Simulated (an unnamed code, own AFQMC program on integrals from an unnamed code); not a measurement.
**CH₂Ge (singlet): quantum Monte Carlo beside coupled cluster at distance Ge1–C2 = 5.983 Å, cc-pVDZ**

Aim: compute CH₂Ge (singlet) with auxiliary-field quantum Monte Carlo on the same integrals as coupled cluster, and set the energies side by side.

Program: unnamed code, Gaussian basis, and an in-house AFQMC program on its integrals; all values are calculated. Level of theory: cc-pVDZ, frozen cores. These are calculated values, not measurements.

To be run: PBE (unrestricted); r2SCAN (unrestricted); PBE0 (unrestricted); B3LYP (unrestricted); wB97M-V (unrestricted); B2PLYP (unrestricted); CCSD(T) on RHF; Phaseless AFQMC, CISD trial on RHF; Phaseless AFQMC, single-determinant trial on RHF; UHF; CCSD(T) on UHF; CCSDT(Q) on UHF; Phaseless AFQMC, CISD trial on UHF.

5 further runs of the same task are left out: 5 that didn't finish.

**1. The system**

The geometry derives from a PBE0/def2-TZVP stationary point (not a proven minimum). One bond is set to the value named and the two fragments are kept rigid. No spin-orbit coupling is included. The filled d shell of Ge may be among the frozen orbitals whatever the setting's name suggests; the logs give the count.

4 atoms, charge 0, spin multiplicity 1.

Atoms are counted from 1 here; the program's logs count them from 0.

Bond lengths: C2–H3 1.089 Å, C2–H4 1.089 Å. Angles: H3–C2–H4 113.7°.

As a file:

```xyz
4
charge 0, multiplicity 1
Ge    0.00000    0.00000    4.78505
C     0.00000    0.00000   -1.19795
H     0.00000   -0.91220   -1.79355
H     0.00000    0.91220   -1.79355
```

**2. PBE (unrestricted)**

The input, in.yaml:

```yaml
crystal:
  periodic: [false, false, false]
  atoms:
    - {symbol: Ge, position_ang: [0.000000, 0.000000, 4.785048]}
    - {symbol: C, position_ang: [0.000000, 0.000000, -1.197951]}
    - {symbol: H, position_ang: [0.000000, -0.912198, -1.793548]}
    - {symbol: H, position_ang: [0.000000, 0.912198, -1.793548]}
basis:
  gaussian: {orbitals: cc-pVDZ}
magnetization: {spin_polarized: true, initial_magnetization: 0}
hamiltonian: {xc: {name: PBE}}
output: {orbitals: {seedname: orbitals}}
```

The run is started by

```bash
$ dft run in.yaml --threads 1 --pin off --events-out ev --progress --plain --max-ram 1382MiB
```

Standard output:

```text
Functional definition: PBE
  name "PBE"
  cite "Perdew, Burke & Ernzerhof, Phys. Rev. Lett. 77, 3865 (1996) doi:10.1103/PhysRevLett.77.3865"
  parent pbe
  parameter kappa = 0.804
  parameter beta = 0.06672455060314922
  exchange = pbe_x(kappa = kappa, mu = beta*pi^2/3)
  correlation = pbe_c(beta = beta)
550 factors; integrals over basis functions are off by at most 5.6e-4 eV
mean field evaluation 1: about -57526.7819 eV, gradient 5.7e1 eV
mean field evaluation 2: about -57180.0879 eV, gradient 6.9e1 eV
mean field evaluation 4: about -57407.5022 eV, gradient 8.7e1 eV
mean field evaluation 8: about -57567.6577 eV, gradient 3.0e0 eV
mean field evaluation 16: about -57568.1643 eV, gradient 1.4e-4 eV
mean field evaluation 32: about -57569.4487 eV, gradient 9.9e-2 eV
mean field evaluation 64: about -57569.4549 eV, gradient 7.6e-4 eV
mean field evaluation 96: about -57569.9542 eV, gradient 3.8e-6 eV
mean field evaluation 128: about -57569.9581 eV, gradient 4.0e-5 eV
mean field evaluation 160: about -57569.9581 eV, gradient 4.1e-4 eV
mean field evaluation 192: about -57569.9549 eV, gradient 5.5e-2 eV
mean field evaluation 224: about -57569.9316 eV, gradient 1.4e0 eV
mean field evaluation 256: about -57568.9463 eV, gradient 6.6e-1 eV
mean field evaluation 288: about -57569.3219 eV, gradient 1.5e0 eV
mean field -57569.95807223 eV, -2115.6569368354 hartree, gradient 9.7e-7 eV, S^2 2.006199; 17 other end points of the search recorded, 0 dependent functions left out
reference -57569.95811044 eV, -2115.6569382394 hartree; 20, 20 occupied and 31, 31 virtual orbitals, 550 factors
Total energy: -57569.95811044 eV, -2115.6569382394 hartree
```

It took 22 s on 1 thread of Intel Xeon Platinum 8488C (Sapphire Rapids), shared host.

From the report: ⟨S²⟩ of the determinant 2.006 (pure singlet: 0.00). The determinant is far from a pure spin state, so its energy mixes those of several spin states (harmless only where they are near-degenerate, as at dissociation).

**3. r2SCAN (unrestricted)**

in.yaml, as its differences from that of step 2:

```diff
@@ -10,3 +10,2 @@
 magnetization: {spin_polarized: true, initial_magnetization: 0}
-hamiltonian: {xc: {name: PBE}}
-output: {orbitals: {seedname: orbitals}}
+hamiltonian: {xc: {name: r2SCAN}}
```

Same command.

Standard output, shortened:

```text
Functional definition: r2SCAN
  name "r2SCAN"
  cite "Furness, Kaplan, Ning, Perdew & Sun, J. Phys. Chem. Lett. 11, 8208 (2020) doi:10.1021/acs.jpclett.0c02405"
  cite "Furness, Kaplan, Ning, Perdew & Sun, J. Phys. Chem. Lett. 11, 9248 (2020) doi:10.1021/acs.jpclett.0c03077"
  parent r2scan
[...]
550 factors; integrals over basis functions are off by at most 5.6e-4 eV
[...]
mean field -57579.29983897 eV, -2116.0002404309 hartree, gradient 1.8e-6 eV, S^2 2.011637; 11 other end points of the search recorded, 0 dependent functions left out
reference -57579.29985135 eV, -2116.0002408859 hartree; 20, 20 occupied and 31, 31 virtual orbitals, 550 factors
Total energy: -57579.29985135 eV, -2116.0002408859 hartree
```

Run time: 34 s. Hardware: 1 thread of Intel Xeon Platinum 8488C (Sapphire Rapids), shared host.

From the report: ⟨S²⟩ of the determinant 2.012 (pure singlet: 0.00). The determinant is far from a pure spin state, so its energy mixes those of several spin states (harmless only where they are near-degenerate, as at dissociation).

**4. PBE0 (unrestricted)**

in.yaml, as its differences from that of step 3:

```diff
@@ -10,2 +10,3 @@
 magnetization: {spin_polarized: true, initial_magnetization: 0}
-hamiltonian: {xc: {name: r2SCAN}}
+hamiltonian: {xc: {name: PBE0}}
+output: {orbitals: {seedname: orbitals}}
```

Same command.

Standard output, shortened:

```text
Functional definition: PBE0
  name "PBE0"
  cite "Adamo & Barone, J. Chem. Phys. 110, 6158 (1999) doi:10.1063/1.478522"
  cite "Perdew, Burke & Ernzerhof, Phys. Rev. Lett. 77, 3865 (1996) doi:10.1103/PhysRevLett.77.3865"
  parent pbe
[...]
550 factors; integrals over basis functions are off by at most 5.6e-4 eV
[...]
mean field -57571.78419535 eV, -2115.7240456221 hartree, gradient 9.4e-7 eV, S^2 2.007961; 9 other end points of the search recorded, 0 dependent functions left out
reference -57571.78422407 eV, -2115.7240466777 hartree; 20, 20 occupied and 31, 31 virtual orbitals, 550 factors
Total energy: -57571.78422407 eV, -2115.7240466777 hartree
```

Run time: 18 s. Hardware: 1 thread of Intel Xeon Platinum 8488C (Sapphire Rapids), shared host.

From the report: ⟨S²⟩ of the determinant 2.008 (pure singlet: 0.00). The determinant is far from a pure spin state, so its energy mixes those of several spin states (harmless only where they are near-degenerate, as at dissociation).

**5. B3LYP (unrestricted)**

in.yaml, as its differences from that of step 4:

```diff
@@ -10,3 +10,2 @@
 magnetization: {spin_polarized: true, initial_magnetization: 0}
-hamiltonian: {xc: {name: PBE0}}
-output: {orbitals: {seedname: orbitals}}
+hamiltonian: {xc: {name: B3LYP}}
```

The command is unchanged.

Standard output, shortened:

```text
Functional definition: B3LYP
  name "B3LYP"
  cite "Stephens, Devlin, Chabalowski & Frisch, J. Phys. Chem. 98, 11623 (1994) doi:10.1021/j100096a001"
  cite "Becke, Phys. Rev. A 38, 3098 (1988) doi:10.1103/PhysRevA.38.3098"
  cite "Lee, Yang & Parr, Phys. Rev. B 37, 785 (1988) doi:10.1103/PhysRevB.37.785"
  cite "Vosko, Wilk & Nusair, Can. J. Phys. 58, 1200 (1980) doi:10.1139/p80-159"
[...]
550 factors; integrals over basis functions are off by at most 5.6e-4 eV
[...]
mean field -57581.58928422 eV, -2116.0843759922 hartree, gradient 9.2e-7 eV, S^2 2.005876; 12 other end points of the search recorded, 0 dependent functions left out
reference -57581.58952852 eV, -2116.0843849700 hartree; 20, 20 occupied and 31, 31 virtual orbitals, 550 factors
Total energy: -57581.58952852 eV, -2116.0843849700 hartree
```

Wall time 18 s (1 thread of Intel Xeon Platinum 8488C (Sapphire Rapids), shared host).

From the report: ⟨S²⟩ of the determinant 2.006 (pure singlet: 0.00). The determinant is far from a pure spin state, so its energy mixes those of several spin states (harmless only where they are near-degenerate, as at dissociation).

**6. wB97M-V (unrestricted)**

in.yaml, as its differences from that of step 5:

```diff
@@ -10,2 +10,3 @@
 magnetization: {spin_polarized: true, initial_magnetization: 0}
-hamiltonian: {xc: {name: B3LYP}}
+hamiltonian: {xc: {name: wB97M-V}}
+output: {orbitals: {seedname: orbitals}}
```

Same command.

Standard output, shortened:

```text
Functional definition: wB97M-V
  name "wB97M-V"
  cite "Mardirossian & Head-Gordon, J. Chem. Phys. 144, 214110 (2016) doi:10.1063/1.4952647"
  cite "Becke, J. Chem. Phys. 107, 8554 (1997) doi:10.1063/1.475007"
  cite "Vydrov & Van Voorhis, J. Chem. Phys. 133, 244103 (2010) doi:10.1063/1.3521275"
  # Of w^i u^j: cxij and so on, Table III.
[...]
  gx(w, u) = 1 - cx + cx01*u + cx10*w
  gss(w, u) = css00 + css04*u^4 + css10*w + css20*w^2 + css43*w^4*u^3
  gos(w, u) = cos00 + cos10*w + (cos20 + cos21*u)*w^2 + (cos60 + cos61*u)*w^6
[...]
      + integral(e_c_pw_mod_opposite_spin*gos(b97_w_opposite, b97_u_opposite)) + vv10(b, c)
550 factors; integrals over basis functions are off by at most 5.6e-4 eV
161 factors; integrals over basis functions are off by at most 1.1e-5 eV
[...]
mean field -57576.42303833 eV, -2115.8945199574 hartree, gradient 1.1e-6 eV, S^2 2.006417; 5 other end points of the search recorded, 0 dependent functions left out
reference -57576.42307641 eV, -2115.8945213568 hartree; 20, 20 occupied and 31, 31 virtual orbitals, 550 factors
Total energy: -57576.42307641 eV, -2115.8945213568 hartree
```

It took 81 s on 1 thread of Intel Xeon Platinum 8488C (Sapphire Rapids), shared host; peak memory 0.26 GiB.

From the report: ⟨S²⟩ of the determinant 2.006 (pure singlet: 0.00). The determinant is far from a pure spin state, so its energy mixes those of several spin states (harmless only where they are near-degenerate, as at dissociation).

**7. B2PLYP (unrestricted)**

in.yaml, as its differences from that of step 6:

```diff
@@ -10,3 +10,3 @@
 magnetization: {spin_polarized: true, initial_magnetization: 0}
-hamiltonian: {xc: {name: wB97M-V}}
-output: {orbitals: {seedname: orbitals}}
+hamiltonian: {xc: {name: B2PLYP}}
+correlation: {electrons: outside_noble_gas}
```

Same command.

Standard output, shortened:

```text
Functional definition: B2PLYP
  name "B2PLYP"
  cite "Grimme, J. Chem. Phys. 124, 034108 (2006) doi:10.1063/1.2148954"
  cite "Becke, Phys. Rev. A 38, 3098 (1988) doi:10.1103/PhysRevA.38.3098"
  cite "Lee, Yang & Parr, Phys. Rev. B 37, 785 (1988) doi:10.1103/PhysRevB.37.785"
[...]
550 factors; integrals over basis functions are off by at most 5.6e-4 eV
[...]
mean field -57566.54206485 eV, -2115.5314008795 hartree, gradient 8.5e-10 eV, S^2 2.009723; 8 other end points of the search recorded, 0 dependent functions left out
15 core orbitals not correlated: weight in the atoms' cores, before any rotation towards them, 1.000 or more for the frozen orbitals, at most 0.000 for the correlated occupied ones
reference -57566.54221993 eV, -2115.5314065787 hartree; 5, 5 occupied and 31, 31 virtual orbitals, 550 factors
second order -4.48278643 eV of doubles, -0.00000000 eV of singles
Total energy: -57567.75257227 eV, -2115.5758862066 hartree
```

It took 21 s on 1 thread of Intel Xeon Platinum 8488C (Sapphire Rapids), shared host.

From the report: ⟨S²⟩ of the determinant 2.010 (pure singlet: 0.00). The determinant is far from a pure spin state, so its energy mixes those of several spin states (harmless only where they are near-degenerate, as at dissociation).

**8. CCSD(T) on RHF**

in.yaml, as its differences from that of step 7:

```diff
@@ -9,4 +9,3 @@
   gaussian: {orbitals: cc-pVDZ}
-magnetization: {spin_polarized: true, initial_magnetization: 0}
-hamiltonian: {xc: {name: B2PLYP}}
-correlation: {electrons: outside_noble_gas}
+magnetization: {spin_polarized: false}
+correlation: {method: ccsd_t, electrons: outside_noble_gas, hamiltonian_folder: ham}
```

The command is unchanged.

Standard output, shortened:

```text
Functional definition: HF
  name "HF"
  cite "Fock, Z. Phys. 61, 126 (1930) doi:10.1007/BF01340294"
  parent pbe
[...]
550 factors; integrals over basis functions are off by at most 5.6e-4 eV
[...]
mean field -57527.82661870 eV, -2114.1086344757 hartree, gradient 5.6e-6 eV, S^2 0.000000; 13 other end points of the search recorded, 0 dependent functions left out; unrestricted orbitals would lower it
[...]
determinant -57527.82661870 eV, -2114.1086344757 hartree, with singles and doubles -57533.62878090 eV, -2114.3218600038 hartree
determinant -57527.82540115 eV, -2114.1085897317 hartree, with singles and doubles -57533.62808150 eV, -2114.3218343012 hartree
determinant -57527.76256976 eV, -2114.1062807207 hartree, with singles and doubles -57533.58889282 eV, -2114.3203941440 hartree
determinant -57527.82661870 eV, -2114.1086344757 hartree, with singles and doubles -57533.64160727 eV, -2114.3223313641 hartree
determinant -57527.82540115 eV, -2114.1085897317 hartree, with singles and doubles -57533.64095715 eV, -2114.3223074728 hartree
determinant -57527.76256976 eV, -2114.1062807207 hartree, with singles and doubles -57533.60385754 eV, -2114.3209440872 hartree
[...]
unrestricted determinant -57530.66697983 eV, -2114.2130158220 hartree, S^2 2.0210
15 core orbitals not correlated: weight in the atoms' cores, before any rotation towards them, 1.000 or more for the frozen orbitals, at most 0.000 for the correlated occupied ones
reference -57527.82661870 eV, -2114.1086344757 hartree; 5, 5 occupied and 31, 31 virtual orbitals, 550 factors
second order -4.31379602 eV of doubles, -0.00000000 eV of singles
cycle   1  -5.81499078 eV  change   -2.2e-6 eV  update   5.2e-6
[...]
cycle   4  -5.81501110 eV  change   -5.3e-6 eV  update   2.9e-6
perturbative correction -0.14669472 eV, -0.0053909315 hartree
WARN: in the space of 8 natural orbitals, full CI finds another state of this spin 0.289 eV below this run's state, or below the method's energy where it doesn't find this run's state
Total energy: -57533.78832451 eV, -2114.3277231234 hartree
```

It took 12 s on 1 thread of Intel Xeon Platinum 8488C (Sapphire Rapids), shared host.

From the report: correlation -5.9617 eV; T1 0.009; largest double amplitude 0.36. The report marks this result as in doubt.

This run also writes the integrals to the folder ham.

**9. Phaseless AFQMC, CISD trial on RHF**

It reads the integrals that the CCSD(T) run on this determinant wrote.

The run is started by

```bash
$ afqmc ham --method phaseless --trial cisd --walkers 60 --populations 1 --least-time 40 --time-step 0.005 --steps-per-block 50 --equilibration-blocks 40 --max-blocks 300 --target-error 0.00076 --factor-cut 1e-05 --seed 7708 --release-times 0.24,0.51,0.99,1.62,2.4 --release-step 0.03 --release-every 4 --taylor-order 6
```

Standard output:

```text
orbitals 36  electrons 5 5  factors 237 of 550
reference energy -2114.10863448 Eh
CCSD correlation -0.21369852 Eh in 25 cycles, weight of the determinant in the CISD state 0.7167
energy of the start -2114.322333 Eh
 block  time / (1/Eh)  mean weight  energy / Eh
     1     0.250  0.9992  -2114.318325
     2     0.500  0.9990  -2114.318278
     3     0.750  0.9996  -2114.319258
     4     1.000  1.0000  -2114.324654
     5     1.250  0.9987  -2114.320044
     6     1.500  1.0014  -2114.321169
     7     1.750  1.0000  -2114.324683
     8     2.000  0.9988  -2114.321287
     9     2.250  1.0001  -2114.327316
    10     2.500  0.9983  -2114.326321
    17     4.250  0.9995  -2114.324252
    25     6.250  0.9999  -2114.325630
    33     8.250  1.0004  -2114.328436
    41    10.250  0.9995  -2114.319423
    49    12.250  0.9989  -2114.326394
    57    14.250  0.9988  -2114.323850
    65    16.250  0.9998  -2114.332268
    73    18.250  1.0007  -2114.326229
    81    20.250  1.0016  -2114.329643
    89    22.250  1.0002  -2114.321901
    97    24.250  0.9965  -2114.314058
   105    26.250  0.9980  -2114.328433
   113    28.250  0.9987  -2114.323056
   121    30.250  0.9979  -2114.332769
   129    32.250  0.9980  -2114.338848
   137    34.250  0.9983  -2114.329248
   145    36.250  1.0003  -2114.348837
   153    38.250  0.9980  -2114.342462
   161    40.250  0.9995  -2114.316321
   169    42.250  1.0015  -2114.328196
   177    44.250  1.0001  -2114.335961
   185    46.250  0.9984  -2114.339999
   193    48.250  0.9997  -2114.318782
   201    50.250  0.9987  -2114.323802
   209    52.250  1.0009  -2114.315940
   217    54.250  1.0033  -2114.307886
   225    56.250  0.9932  -2114.364645
   233    58.250  1.0022  -2114.326346
   241    60.250  0.9988  -2114.315670
   249    62.250  1.0043  -2114.319435
   257    64.250  0.9999  -2114.341612
   265    66.250  1.0007  -2114.318812
   273    68.250  1.0005  -2114.328867
   281    70.250  1.0006  -2114.332329
   289    72.250  1.0021  -2114.328482
   297    74.250  1.0004  -2114.336448
   305    76.250  1.0009  -2114.312371
   313    78.250  1.0039  -2114.335991
   321    80.250  0.9959  -2114.328976
   329    82.250  1.0002  -2114.327624
   337    84.250  0.9999  -2114.320439
blocks merged  error / Eh  count
     1  0.000643  300
     2  0.000790  150
     4  0.000985  75
     8  0.001196  37
    16  0.001342  18
    32  0.001407  9
released: time / (1/Eh)  energy / Eh  error  mean overlap
  0.24  -2114.330988  0.001592  0.9962
  0.51  -2114.332000  0.001573  0.9867
  0.99  -2114.330708  0.001430  1.0018
  1.62  -2114.330875  0.002340  1.0010
  2.40  -2114.334000  0.004215  1.0109
energy -2114.329951 +/- 0.001342 Eh
```

Hardware: 1 thread of Intel Xeon Platinum 8488C (Sapphire Rapids), shared host.

Energy -57533.8490 ± 0.0365 eV. Caveats: constraint bias not in the error; error above the target; lower state.

**10. Phaseless AFQMC, single-determinant trial on RHF**

It reads the integrals that the CCSD(T) run on this determinant wrote.

The run is started by

```bash
$ afqmc ham --method phaseless --trial hf --walkers 120 --populations 1 --least-time 40 --time-step 0.005 --steps-per-block 20 --equilibration-blocks 160 --max-blocks 600 --target-error 0.00228 --factor-cut 1e-05 --seed 4159 --taylor-order 6
```

Standard output:

```text
orbitals 36  electrons 5 5  factors 237 of 550
reference energy -2114.10863448 Eh
CCSD correlation -0.21369852 Eh in 25 cycles, weight of the determinant in the CISD state 0.7167
energy of the start -2114.108634 Eh
 block  time / (1/Eh)  mean weight  energy / Eh
     1     0.100  1.0004  -2114.143485
     2     0.200  1.0023  -2114.173504
     3     0.300  0.9997  -2114.191427
     4     0.400  1.0006  -2114.210693
     5     0.500  0.9992  -2114.228262
     6     0.600  1.0023  -2114.232684
     7     0.700  1.0007  -2114.240988
     8     0.800  1.0008  -2114.250298
     9     0.900  1.0002  -2114.267534
    10     1.000  1.0010  -2114.273198
    17     1.700  1.0002  -2114.301395
    33     3.300  0.9982  -2114.315147
    49     4.900  0.9984  -2114.314465
    65     6.500  1.0002  -2114.294907
    81     8.100  0.9993  -2114.369367
    97     9.700  0.9994  -2114.307585
   113    11.300  0.9983  -2114.333285
   129    12.900  0.9995  -2114.327184
   145    14.500  1.0015  -2114.318173
   161    16.100  1.0001  -2114.328864
   177    17.700  0.9992  -2114.321665
   193    19.300  1.0004  -2114.342661
   209    20.900  0.9995  -2114.352431
   225    22.500  1.0003  -2114.332594
   241    24.100  0.9998  -2114.351423
   257    25.700  1.0009  -2114.318879
   273    27.300  1.0007  -2114.358333
   289    28.900  1.0005  -2114.356243
   305    30.500  0.9979  -2114.363786
   321    32.100  1.0007  -2114.343711
   337    33.700  1.0008  -2114.320426
   353    35.300  0.9974  -2114.289793
   369    36.900  0.9995  -2114.313981
   385    38.500  1.0002  -2114.307516
   401    40.100  0.9999  -2114.330753
   417    41.700  0.9993  -2114.331446
   433    43.300  0.9985  -2114.313082
   449    44.900  0.9995  -2114.330473
   465    46.500  0.9993  -2114.343061
   481    48.100  1.0019  -2114.319032
   497    49.700  0.9989  -2114.372751
   513    51.300  1.0010  -2114.349408
   529    52.900  0.9999  -2114.340284
   545    54.500  0.9986  -2114.345944
   561    56.100  1.0005  -2114.374786
   577    57.700  0.9993  -2114.342032
   593    59.300  0.9994  -2114.334362
   609    60.900  0.9988  -2114.321819
   625    62.500  0.9998  -2114.343749
blocks merged  error / Eh  count
     1  0.000981  480
     2  0.001274  240
     4  0.001624  120
     8  0.002046  60
    16  0.002274  30
    32  0.002613  15
energy -2114.338953 +/- 0.002274 Eh
```

Hardware: 1 thread of Intel Xeon Platinum 8488C (Sapphire Rapids), shared host.

Energy -57534.0939 ± 0.0619 eV. Caveats: constraint bias not in the error; lower state.

**11. UHF**

in.yaml, as its differences from that of step 8:

```diff
@@ -9,3 +9,4 @@
   gaussian: {orbitals: cc-pVDZ}
-magnetization: {spin_polarized: false}
-correlation: {method: ccsd_t, electrons: outside_noble_gas, hamiltonian_folder: ham}
+magnetization: {spin_polarized: true, initial_magnetization: 0}
+hamiltonian: {xc: hf}
+output: {orbitals: {seedname: orbitals}}
```

The run is started by

```bash
$ dft run in.yaml --threads 1 --pin off --events-out ev --progress --plain --max-ram 1382MiB
```

Standard output, shortened:

```text
Functional definition: HF
  name "HF"
  cite "Fock, Z. Phys. 61, 126 (1930) doi:10.1007/BF01340294"
  parent pbe
[...]
550 factors; integrals over basis functions are off by at most 5.6e-4 eV
[...]
mean field -57530.66697986 eV, -2114.2130158234 hartree, gradient 1.5e-6 eV, S^2 2.021003; 9 other end points of the search recorded, 0 dependent functions left out
reference -57530.66697986 eV, -2114.2130158234 hartree; 20, 20 occupied and 31, 31 virtual orbitals, 550 factors
Total energy: -57530.66697986 eV, -2114.2130158234 hartree
```

It took 3.9 s on 1 thread of Intel Xeon Platinum 8488C (Sapphire Rapids), shared host.

From the report: ⟨S²⟩ of the determinant 2.021 (pure singlet: 0.00). The determinant is far from a pure spin state, so its energy mixes those of several spin states (harmless only where they are near-degenerate, as at dissociation).

[end of part 1 of 2]
